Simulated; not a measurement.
# An interface of TaSi2 on Si, part 2 of 4

This session takes Si and sets out to strain TaSi2 to the base's plane, then build the interface, and read its line-up and energy.

DFT PBE, scalar-relativistic, plane waves, PAW.

## 3. The film's bulk on the base's lattice

The (100) plane of TaSi2 is fitted to the (110) plane of Si, a strain of +1.5 % along x and -1.4 % along y; the third vector and the atoms relax.

input.yaml reads:

```yaml
crystal:
  lattice:
    - [6.6994692723, 0.0, 0.0]
    - [0.0, 9.4744803055, 0.0]
    - [0.0, 2.3686200764, 4.1590310819]
  atoms:
    - { symbol: Ta, position: [0.1666666667, 0.25, 0.0] }
    - { symbol: Ta, position: [0.1666666667, 0.75, 0.0] }
    - { symbol: Ta, position: [0.8333333333, 0.25, 0.5] }
    - { symbol: Ta, position: [0.8333333333, 0.75, 0.5] }
    - { symbol: Ta, position: [0.5, 0.5, 0.5] }
    - { symbol: Ta, position: [0.5, 0.0, 0.5] }
    - { symbol: Si, position: [0.5, 0.1589181584, 0.8410818416] }
    - { symbol: Si, position: [0.5, 0.6589181584, 0.8410818416] }
    - { symbol: Si, position: [0.8333333333, 0.0794590792, 0.1589181584] }
    - { symbol: Si, position: [0.8333333333, 0.5794590792, 0.1589181584] }
    - { symbol: Si, position: [0.1666666667, 0.0794590792, 0.6821636832] }
    - { symbol: Si, position: [0.1666666667, 0.5794590792, 0.6821636832] }
    - { symbol: Si, position: [0.5, 0.3410818416, 0.1589181584] }
    - { symbol: Si, position: [0.5, 0.8410818416, 0.1589181584] }
    - { symbol: Si, position: [0.8333333333, 0.4205409208, 0.8410818416] }
    - { symbol: Si, position: [0.8333333333, 0.9205409208, 0.8410818416] }
    - { symbol: Si, position: [0.1666666667, 0.4205409208, 0.3178363168] }
    - { symbol: Si, position: [0.1666666667, 0.9205409208, 0.3178363168] }
basis:
  ecutwfc: 420
kpoints:
  mp_grid: { grid: [5, 4, 8] }
hamiltonian:
  xc: pbe
scf:
  occupations: { method: gaussian, width: 0.1 }
output:
  forces: true
  stress: true
  eigenvalues: true
  write_density: true
  write_potential: true
  elf: true
  volumetric_format: npy
relax:
  adjacent_minimum: "off"
  f_tol: 0.01
  max_steps: 50
  cell: { fix: [a, b, gamma], stress_tol: 0.1 }
```

Command:

```sh
dft run input.yaml --threads 8 --pin off --max-ram 28672MiB --backend cpu --events-out ev --progress --plain --runs-dir out
```

The log of the run:

```text
Warning: RAYON_NUM_THREADS=8 ignored (pool sized by the plan → 8); use --threads N
Engine: dft, x86_64-unknown-linux-gnu
Pseudopotentials: kind: paw
Pseudopotential: Ta, paw, valence charge 13, recommended cutoff 420 eV (normal), Ta.paw
Pseudopotential: Si, paw, valence charge 4, recommended cutoff 420 eV (normal), Si.paw
Functional definition: PBE
  parameter kappa = 0.804
  parameter beta = 0.06672455060314922
  exchange = pbe_x(kappa = kappa, mu = beta*pi^2/3)
  correlation = pbe_c(beta = beta)
Crystal: 18 atoms, lattice volume = 263.990 Å³
Basis set: ecut = 420 eV, 5149 PW (Γ), exchange–correlation on 90×128×64 points (8 copies of the dense FFT grid, shifted against one another)
Bands: 81, of which v1, the nominal top of the filled ones, is band 63 counted from 1 (62 counted from 0)
Symmetry: 4 space group operations
Space group: C222 (ITA 21), of the structure as read, at distance tolerance 6.4e-5 Å
k-points: 54 of 160 (time reversal used)
Non-local potential: Ta, projectors of the file, l = 0: 3, l = 1: 2, l = 2: 2, l = 3: 1
Non-local potential: Si, projectors of the file, l = 0: 2, l = 1: 2, l = 2: 2
PAW form: soft (Blöchl's): semilocal exchange-correlation on the pseudo side does not see the compensation charge
PAW one-centre angular grid: Ta, 590 points (default); XC on 64 Gauss nodes
PAW one-centre angular grid: Si, 110 points (default); XC on 64 Gauss nodes
Initial density: superposition of atomic densities (neutral atoms: chi_scale 0, normalization atom), corrected by the library's trained network
Initial wavefunctions: pseudopotential atomic-orbital guess
Functional: x = pbe(κ = 0.804, μ = 0.2195149727645171), c = pbe(β = 0.06672455060314922)
SCF iter   1: F=—  HF=-67231.758264 eV  |F-HF|=—  |Δ(HF+E_count)|=         —  Δρ=3.96e-3  dr2=2.63e-2  ethr=1.77e-3  ⟨swp⟩=6.7  Hψ=19818  notcnv=0  defer=30
preconditioner: auto → Kerker (q_TF=auto, 2.412 Å⁻¹)  [metal: Δε(μ)=0.017 eV  Ē_g=7.175 eV  σ=0.100 eV  W_gap=0.10  n_scr=60 (ndim 8)  ℏωp=20.2 eV  f_vac=0.000  D(μ)=6.05/eV (n_scr^D=42)]
SCF iter   2: F=—  HF=-67231.760439 eV  |F-HF|=—  |Δ(HF+E_count)|=   2.17e-3  Δρ=2.23e-3  dr2=6.44e-3  ethr=2.09e-5  ⟨swp⟩=2.0  Hψ=5905  notcnv=0  defer=35
SCF iter   3: F=—  HF=-67231.762340 eV  |F-HF|=—  |Δ(HF+E_count)|=   1.90e-3  Δρ=5.02e-4  dr2=5.85e-4  ethr=5.11e-6  ⟨swp⟩=2.0  Hψ=5730  notcnv=0  defer=35
SCF iter   4: F=—  HF=-67231.762313 eV  |F-HF|=—  |Δ(HF+E_count)|=   2.63e-5  Δρ=9.06e-5  dr2=2.43e-5  ethr=4.64e-7  ⟨swp⟩=2.1  Hψ=4945  notcnv=0  defer=35
SCF iter   5: F=—  HF=-67231.762406 eV  |F-HF|=—  |Δ(HF+E_count)|=   9.21e-5  Δρ=2.45e-5  dr2=3.40e-6  ethr=1.93e-8  ⟨swp⟩=2.1  Hψ=5896  notcnv=0  defer=35
SCF iter   6: F=—  HF=-67231.762405 eV  |F-HF|=—  |Δ(HF+E_count)|=   4.02e-7  Δρ=7.61e-6  dr2=2.28e-7  ethr=2.70e-9  ⟨swp⟩=2.0  Hψ=5084  notcnv=0  defer=35
SCF iter   7: F=-67231.762405 eV  HF=-67231.762405 eV  |F-HF|=3.23e-9  |Δ(HF+E_count)|=   2.25e-8  Δρ=1.45e-6  dr2=6.72e-9  ethr=7.94e-11  ⟨swp⟩=14.8  Hψ=31690  notcnv=0
SCF 1 converged in 7 iterations: F = -67231.762405 eV  dr2 = 6.72e-9
relax step   1: F+E_penalty+E_count = -67231.76240515 eV  Δ(F+E_penalty+E_count) = +0.000e0 eV  max|allowed force component| = 7.745e-2 eV/Å  Δτ_max = 0.0000 Å  P = -0.477 GPa  Ω = 263.990 Å³  fix = [a, b, gamma]  reactions: a -5.902, b +4.335 GPa  (7 SCF iters, dr2 threshold 1.00e-7 eV, accepted)
Crystal: 18 atoms, lattice volume = 264.093 Å³
Initial density: handed on by an earlier stage of this run
Initial wavefunctions: those handed on with the density
iter 1 solved again at ethr=1.99e-6 eV; its pass at ethr=3.10e-3 eV (dr2=2.50e-3 eV) is discarded
SCF iter   1: F=—  HF=-67231.765570 eV  |F-HF|=—  |Δ(HF+E_count)|=         —  Δρ=5.21e-4  dr2=2.62e-3  ethr=1.99e-6  ⟨swp⟩=2.0  Hψ=16329  notcnv=0
preconditioner: auto → Kerker (q_TF=auto, 2.412 Å⁻¹)  [metal: Δε(μ)=0.014 eV  Ē_g=7.178 eV  σ=0.100 eV  W_gap=0.08  n_scr=60 (ndim 8)  ℏωp=20.2 eV  f_vac=0.000  D(μ)=6.17/eV (n_scr^D=42)]
SCF iter   2: F=—  HF=-67231.765248 eV  |F-HF|=—  |Δ(HF+E_count)|=   3.22e-4  Δρ=3.12e-4  dr2=9.19e-4  ethr=1.99e-6  ⟨swp⟩=1.0  Hψ=4374  notcnv=0
SCF iter   3: F=—  HF=-67231.765066 eV  |F-HF|=—  |Δ(HF+E_count)|=   1.82e-4  Δρ=4.60e-5  dr2=1.41e-5  ethr=7.30e-7  ⟨swp⟩=2.0  Hψ=5841  notcnv=0
SCF iter   4: F=—  HF=-67231.765143 eV  |F-HF|=—  |Δ(HF+E_count)|=   7.64e-5  Δρ=2.13e-5  dr2=1.04e-6  ethr=1.12e-8  ⟨swp⟩=2.0  Hψ=6468  notcnv=0
SCF iter   5: F=-67231.765143 eV  HF=-67231.765143 eV  |F-HF|=7.63e-8  |Δ(HF+E_count)|=   1.69e-7  Δρ=4.35e-6  dr2=1.09e-7  ethr=2.98e-10  ⟨swp⟩=12.2  Hψ=31384  notcnv=0
SCF 2 converged in 5 iterations: F = -67231.765143 eV  dr2 = 1.09e-7
relax step   2: F+E_penalty+E_count = -67231.76514268 eV  Δ(F+E_penalty+E_count) = -2.738e-3 eV  max|allowed force component| = 2.247e-2 eV/Å  Δτ_max = 0.0061 Å  P = -0.550 GPa  Ω = 264.093 Å³  energy of the carried Pulay correction = -2.971e-5 eV  fix = [a, b, gamma]  reactions: a -5.833, b +4.164 GPa  (5 SCF iters, dr2 threshold 3.75e-7 eV, accepted)
Crystal: 18 atoms, lattice volume = 264.123 Å³
Basis set: ecut = 420 eV, 5153 PW (Γ), exchange–correlation on 90×128×64 points (8 copies of the dense FFT grid, shifted against one another)
iter 1 solved again at ethr=1.17e-7 eV; its pass at ethr=3.10e-3 eV (dr2=1.47e-4 eV) is discarded
SCF iter   1: F=—  HF=-67231.765227 eV  |F-HF|=—  |Δ(HF+E_count)|=         —  Δρ=1.40e-4  dr2=1.54e-4  ethr=1.17e-7  ⟨swp⟩=2.1  Hψ=15827  notcnv=0
preconditioner: auto → Kerker (q_TF=auto, 2.412 Å⁻¹)  [metal: Δε(μ)=0.013 eV  Ē_g=7.178 eV  σ=0.100 eV  W_gap=0.08  n_scr=60 (ndim 8)  ℏωp=20.2 eV  f_vac=0.000  D(μ)=6.14/eV (n_scr^D=42)]
SCF iter   2: F=—  HF=-67231.765200 eV  |F-HF|=—  |Δ(HF+E_count)|=   2.66e-5  Δρ=8.41e-5  dr2=6.11e-5  ethr=1.17e-7  ⟨swp⟩=1.0  Hψ=4374  notcnv=0
SCF iter   3: F=—  HF=-67231.765102 eV  |F-HF|=—  |Δ(HF+E_count)|=   9.88e-5  Δρ=1.22e-5  dr2=4.34e-7  ethr=4.85e-8  ⟨swp⟩=2.0  Hψ=5917  notcnv=0
SCF iter   4: F=—  HF=-67231.765258 eV  |F-HF|=—  |Δ(HF+E_count)|=   1.56e-4  Δρ=4.77e-6  dr2=1.11e-7  ethr=2.50e-11  ⟨swp⟩=11.5  Hψ=31294  notcnv=0
SCF iter   5: F=-67231.765258 eV  HF=-67231.765258 eV  |F-HF|=1.24e-8  |Δ(HF+E_count)|=   1.27e-8  Δρ=1.82e-6  dr2=1.60e-8  ethr=2.50e-11  ⟨swp⟩=7.7  Hψ=22715  notcnv=0
SCF 3 converged in 5 iterations: F = -67231.765258 eV  dr2 = 1.60e-8
relax step   3: F+E_penalty+E_count = -67231.76525786 eV  Δ(F+E_penalty+E_count) = -1.152e-4 eV  max|allowed force component| = 3.348e-3 eV/Å  Δτ_max = 0.0016 Å  P = -0.571 GPa  Ω = 264.123 Å³  energy of the carried Pulay correction = -3.860e-5 eV  fix = [a, b, gamma]  reactions: a -5.841, b +4.153 GPa  (5 SCF iters, dr2 threshold 3.16e-8 eV, accepted)
Basis set: ecut = 420 eV, 5153 PW (Γ), exchange–correlation on 90×128×72 points (8 copies of the dense FFT grid, shifted against one another)
Initial wavefunctions: pseudopotential atomic-orbital guess (no wavefunctions were taken with the density)
iter 1 solved again at ethr=2.89e-7 eV; its pass at ethr=3.10e-3 eV (dr2=3.65e-4 eV) is discarded
SCF iter   1: F=—  HF=-67231.765511 eV  |F-HF|=—  |Δ(HF+E_count)|=         —  Δρ=2.65e-5  dr2=6.05e-8  ethr=2.89e-7  ⟨swp⟩=3.0  Hψ=30031  notcnv=0
eigensolver tolerance schedule: the retry pair's looser diagonalisation over-reported the residual by 6025.33 of it (diagonalisation noise at 1.29 of the residual, at the tolerance the schedule requests for it); recorded, not acted on — ethr = c·dr2/N_el stays at c = 1.0e-1
preconditioner: auto → Kerker (q_TF=auto, 2.412 Å⁻¹)  [metal: Δε(μ)=0.014 eV  Ē_g=7.178 eV  σ=0.100 eV  W_gap=0.08  n_scr=60 (ndim 8)  ℏωp=20.2 eV  f_vac=0.000  D(μ)=6.14/eV (n_scr^D=42)]
SCF iter   2: F=—  HF=-67231.765297 eV  |F-HF|=—  |Δ(HF+E_count)|=   2.15e-4  Δρ=1.34e-5  dr2=1.79e-8  ethr=4.80e-11  ⟨swp⟩=3.0  Hψ=9921  notcnv=0
SCF iter   3: F=—  HF=-67231.765298 eV  |F-HF|=—  |Δ(HF+E_count)|=   8.89e-7  Δρ=2.90e-6  dr2=1.94e-9  ethr=1.42e-11  ⟨swp⟩=1.0  Hψ=4376  notcnv=0
SCF iter   4: F=-67231.765298 eV  HF=-67231.765298 eV  |F-HF|=2.91e-11  |Δ(HF+E_count)|=   4.21e-8  Δρ=2.47e-7  dr2=1.64e-10  ethr=1.00e-12  ⟨swp⟩=10.2  Hψ=23902  notcnv=0
SCF 4 converged in 4 iterations: F = -67231.765298 eV  dr2 = 1.64e-10
relax step   4: F+E_penalty+E_count = -67231.76529775 eV  Δ(F+E_penalty+E_count) = -3.989e-5 eV  max|allowed force component| = 3.408e-3 eV/Å  Δτ_max = 0.0000 Å  P = -0.571 GPa  Ω = 264.123 Å³  fix = [a, b, gamma]  reactions: a -5.843, b +4.155 GPa  stress off target by 2.48e-2 GPa on what of the cell is left free  SCF on the basis re-selected at this cell (its energy is not comparable with the rows above)  (4 SCF iters)
basis re-selected at this cell: Δ(F+E_penalty+E_count) = -3.989e-5 eV, ΔP = +0.000 GPa vs the last step (what re-selecting the basis moved, of the pressure what is left beyond the Pulay correction that the steps carried, after the strain that the cell walked since its last selection, with what the two solves' SCF thresholds leave and, on support functions, any second-order correction that the steps lacked; it is no measure of the basis error at this ecutwfc). The dense FFT grid was sized anew with the basis: this SCF ran on 45×64×36 points, the steps before it on 45×64×32, so part of this shift can come from that change (see relax.cell in the input reference). This SCF's stress stands 2.48e-2 GPa from its target on what of the cell is left free (relax.cell.stress_tol is 1.00e-1 GPa) and its largest allowed force component is 3.41e-3 eV/Å (relax.f_tol is 1.00e-2 eV/Å): within both
SCF converged after 4 iterations
Free energy (F): -67231.765298 eV
Harris-Foulkes:  -67231.765298 eV  (|F-HF|=2.91e-11)
Internal energy: -67231.734610 eV  (E = F + TS)
E sigma→0 (E₀):  -67231.749954 eV
Entropy (-TS):   -0.030688 eV (-1.705 meV/atom)
Fermi energy:    14.965611 eV
--- Per-component energies (eV) ---
  E_band       = -539.423158
  E_kinetic    = 2717.163791
  E_local      = -4714.600186  (includes V_loc(G=0)·N_el)
  E_nonlocal   = 390.465715
  E_hartree    = 1796.561010
  E_xc         = -1993.925757
  E_vxc        = -1813.814087  (∫ρ·V_xc dr)
  E_paw        = -56534.365082  (= ΣΔE_a)
  E_vpaw       = -711.761569  (= ΣTr[D̂ρ^β])
  E_aug_tail   = 0.001060  (compensation charges beyond the density's cutoff)
  E_ewald      = -8893.035161
  E_smearing   = -0.030688  (= −TS)
  E_closure    = 0.000000  (closes the sum)
  Σ components = -67231.765298   (vs F -67231.765298, Δ=0.00e0)
--- Forces (eV/Å), atoms counted from 1 ---
  atom   1  Ta     0.00000071     0.00000000     0.00000000
  atom   2  Ta     0.00000071     0.00000000     0.00000000
  atom   3  Ta    -0.00340830     0.00000000     0.00000000
  atom   4  Ta    -0.00340830     0.00000000     0.00000000
  atom   5  Ta     0.00340750     0.00000000     0.00000000
  atom   6  Ta     0.00340750     0.00000000     0.00000000
  atom   7  Si     0.00153576    -0.00143555     0.00172475
  atom   8  Si     0.00153576    -0.00143555     0.00172475
  atom   9  Si    -0.00153625    -0.00143569    -0.00172451
  atom  10  Si    -0.00153625    -0.00143569    -0.00172451
  atom  11  Si     0.00000051    -0.00000037    -0.00039338
  atom  12  Si     0.00000051    -0.00000037    -0.00039338
  atom  13  Si     0.00153576     0.00143555    -0.00172475
  atom  14  Si     0.00153576     0.00143555    -0.00172475
  atom  15  Si    -0.00153625     0.00143569     0.00172451
  atom  16  Si    -0.00153625     0.00143569     0.00172451
  atom  17  Si     0.00000051     0.00000037     0.00039338
  atom  18  Si     0.00000051     0.00000037     0.00039338
  max |Σ_I F_I| component: 4.85e-8 eV/Å
--- Stress (GPa, compression-positive) ---
       -5.842831       0.000000       0.000000
        0.000000       4.154606       0.000001
        0.000000       0.000001      -0.024846
  P = ⅓ Tr σ = -0.5710 GPa (-5.710 kbar)
--- Band table (eV; the first three rows and the last of 54) ---
  k-point 0: bands = ["-52.7276", "-52.7220", "-52.7206", "-52.7158", "-52.7069", "-52.7063", "-19.4554", "-19.4252", "-19.4174", "-19.4066", "-19.3882", "-19.3533", "-19.3492", "-19.3289", "-19.3203", "-19.3071", "-19.2579", "-19.2575", "-19.2491", "-19.2422", "-19.2364", "-19.2336", "-19.2287", "-19.2039", "1.6935", "3.6175", "4.3254", "4.8653", "4.8938", "6.0113", "6.1961", "6.7153", "7.9455", "8.5371", "9.1381", "9.1754", "9.1914", "9.2164", "9.2165", "9.3523", "10.2674", "10.3850", "10.6939", "11.0434", "11.0640", "11.1347", "11.3675", "11.4132", "12.2154", "12.3060", "12.3151", "12.5034", "12.5621", "12.6822", "12.7373", "12.8235", "12.8735", "12.8916", "13.0313", "13.5326", "13.9490", "14.1733", "14.8259", "14.9376", "15.6127", "15.8342", "16.0819", "16.7000", "16.8051", "17.1956", "17.5518", "17.9484", "18.0112", "18.1476", "18.3544", "18.4420", "18.4583", "18.5758", "18.7520", "18.7914", "18.8172"]
  k-point 1: bands = ["-52.7273", "-52.7220", "-52.7206", "-52.7158", "-52.7069", "-52.7066", "-19.4557", "-19.4286", "-19.4215", "-19.4085", "-19.3775", "-19.3713", "-19.3314", "-19.3282", "-19.3239", "-19.3083", "-19.2626", "-19.2561", "-19.2516", "-19.2394", "-19.2366", "-19.2342", "-19.2251", "-19.2040", "1.8438", "3.4729", "4.6519", "4.9631", "5.0166", "5.7724", "6.2585", "6.7431", "7.5934", "8.0486", "8.3349", "8.6792", "8.9394", "9.6063", "9.7605", "9.8961", "10.0072", "10.3817", "10.3853", "11.1020", "11.6391", "11.7000", "11.7508", "11.8637", "11.9537", "12.1412", "12.2247", "12.3553", "12.6608", "12.7054", "12.8376", "12.8453", "12.8963", "13.0439", "13.1070", "13.4420", "13.6483", "13.9607", "14.8177", "15.0457", "15.5143", "15.6665", "16.1355", "16.8853", "17.1435", "17.3069", "17.4086", "17.5295", "17.7476", "17.7616", "17.9987", "18.1856", "18.3393", "18.4745", "18.6750", "18.6861", "18.7302"]
  k-point 2: bands = ["-52.7266", "-52.7220", "-52.7206", "-52.7158", "-52.7072", "-52.7069", "-19.4559", "-19.4442", "-19.4168", "-19.4129", "-19.3815", "-19.3638", "-19.3314", "-19.3255", "-19.3202", "-19.3112", "-19.2681", "-19.2524", "-19.2517", "-19.2468", "-19.2361", "-19.2335", "-19.2164", "-19.2041", "2.2810", "3.3756", "5.1035", "5.1949", "5.3661", "5.4105", "6.3425", "6.4287", "6.6454", "7.5980", "8.1841", "8.6911", "8.6951", "9.2070", "9.3011", "9.5296", "10.3800", "10.7922", "10.9372", "10.9795", "11.2082", "11.3095", "12.0415", "12.1197", "12.4545", "12.5310", "12.6322", "12.7894", "12.7940", "12.8411", "12.8939", "12.9847", "13.1172", "13.1777", "13.2201", "13.5011", "13.5069", "13.7770", "14.7453", "15.1958", "15.3352", "15.3453", "16.0485", "16.6008", "16.9435", "17.2838", "17.3371", "17.5074", "17.6128", "17.7128", "17.8630", "17.8762", "17.8823", "18.0232", "18.1020", "18.5290", "18.6032"]
  k-point 53: bands = ["-52.7244", "-52.7244", "-52.7177", "-52.7177", "-52.7075", "-52.7075", "-19.4432", "-19.4432", "-19.4236", "-19.4236", "-19.4004", "-19.4004", "-19.3234", "-19.3234", "-19.2969", "-19.2969", "-19.2615", "-19.2615", "-19.2437", "-19.2437", "-19.2308", "-19.2308", "-19.2187", "-19.2187", "3.8326", "3.8326", "4.4167", "4.4167", "5.4803", "5.4803", "6.1291", "6.1291", "6.6854", "6.6854", "7.5905", "7.5905", "8.9670", "8.9670", "9.8202", "9.8202", "10.5905", "10.5905", "11.1179", "11.1179", "11.8681", "11.8681", "11.9590", "11.9590", "12.2345", "12.2345", "12.4447", "12.4447", "12.5711", "12.5711", "12.7350", "12.7350", "13.6185", "13.6185", "13.9413", "13.9413", "14.4800", "14.4800", "15.1613", "15.1613", "16.0066", "16.0066", "16.6324", "16.6324", "16.8186", "16.8186", "17.1458", "17.1458", "17.2782", "17.2782", "17.3989", "17.3989", "18.1269", "18.1269", "18.3849", "18.3849", "18.5373"]
--- Relaxed structure (3 steps of the walk, 3 accepted, 1 SCFs on fresh bases) ---
  F+E_penalty+E_count = -67231.76529775 eV   max|allowed force component| = 3.408e-3 eV/Å   (the final SCF, on the basis selected at the relaxed cell)
  cell:  # Å, volume = 264.1235 Å³
    - [6.6994692723, 0.0, 0.0]
    - [0.0, 9.4744803055, -1.9218013667484552e-8]
    - [0.0, 2.368620067963831, 4.16112952920593]
  atoms:
    - { symbol: Ta, position: [0.16666666541962913, 0.25000000000000006, 2.2085929150318977e-20] }
    - { symbol: Ta, position: [0.16666666541962913, 0.7500000000000001, 2.2086135945472115e-20] }
    - { symbol: Ta, position: [0.8328849654642863, 0.25, 0.5] }
    - { symbol: Ta, position: [0.8328849654642863, 0.7500000000000001, 0.5] }
    - { symbol: Ta, position: [0.5004483689233014, 0.5000000000000001, 0.5] }
    - { symbol: Ta, position: [0.5004483689233014, 0.0, 0.5000000000000001] }
    - { symbol: Si, position: [0.5003013461357876, 0.15953515390795253, 0.8411694445442865] }
    - { symbol: Si, position: [0.5003013461357876, 0.6595351539079527, 0.8411694445442867] }
    - { symbol: Si, position: [0.833031989957485, 0.08011987673326218, 0.15883055406444072] }
    - { symbol: Si, position: [0.833031989957485, 0.5801198767332622, 0.15883055406444072] }
    - { symbol: Si, position: [0.16666666400311927, 0.07973010360310975, 0.6810795889167828] }
    - { symbol: Si, position: [0.16666666400311927, 0.5797301036031098, 0.6810795889167828] }
    - { symbol: Si, position: [0.5003013461357876, 0.34046484609204747, 0.15883055545571353] }
    - { symbol: Si, position: [0.5003013461357876, 0.8404648460920474, 0.15883055545571353] }
    - { symbol: Si, position: [0.833031989957485, 0.41988012326673807, 0.8411694459355593] }
    - { symbol: Si, position: [0.833031989957485, 0.9198801232667382, 0.8411694459355594] }
    - { symbol: Si, position: [0.16666666400311927, 0.4202698963968903, 0.3189204110832173] }
    - { symbol: Si, position: [0.16666666400311927, 0.9202698963968905, 0.3189204110832173] }
```

Wall time 41 s (8 threads of Intel Xeon 6975P-C (Granite Rapids), shared host); peak memory 1.8 GiB.

The steps of the relaxation:

```
step  E - E(step 1) (eV/cell)  largest force component (eV/Å)  pressure (GPa)  volume (Å³)
   1                   0.0000                          0.0774           -0.48       263.99
   2                  -0.0027                          0.0225           -0.55       264.09
   3                  -0.0029                          0.0033           -0.57       264.12
   4                  -0.0029                          0.0034           -0.57       264.12
```

Step 1 is the start. Step 4 repeats the geometry before it on a plane-wave basis chosen anew for that cell, so its energy need not be comparable with the rows above.

|  | before | after | change |
| --- | --- | --- | --- |
| a (Å) | 6.699 | 6.699 | 0.0 % |
| b (Å) | 9.474 | 9.474 | 0.0 % |
| c (Å) | 4.786 | 4.788 | 0.0 % |
| α (°) | 60.34 | 60.35 | 0.0 % |
| volume (Å³/atom) | 14.67 | 14.67 | +0.1 % |
| shortest distance (Å) | 2.588 | 2.592 | +0.1 % |
| space group (0.01 Å) | C222 | C222 | same |

Forces and stress were held to the start's 4 operations: a distortion of lower symmetry was not tested.

The pressure that remains comes from the held plane.

[end of part 2 of 4]
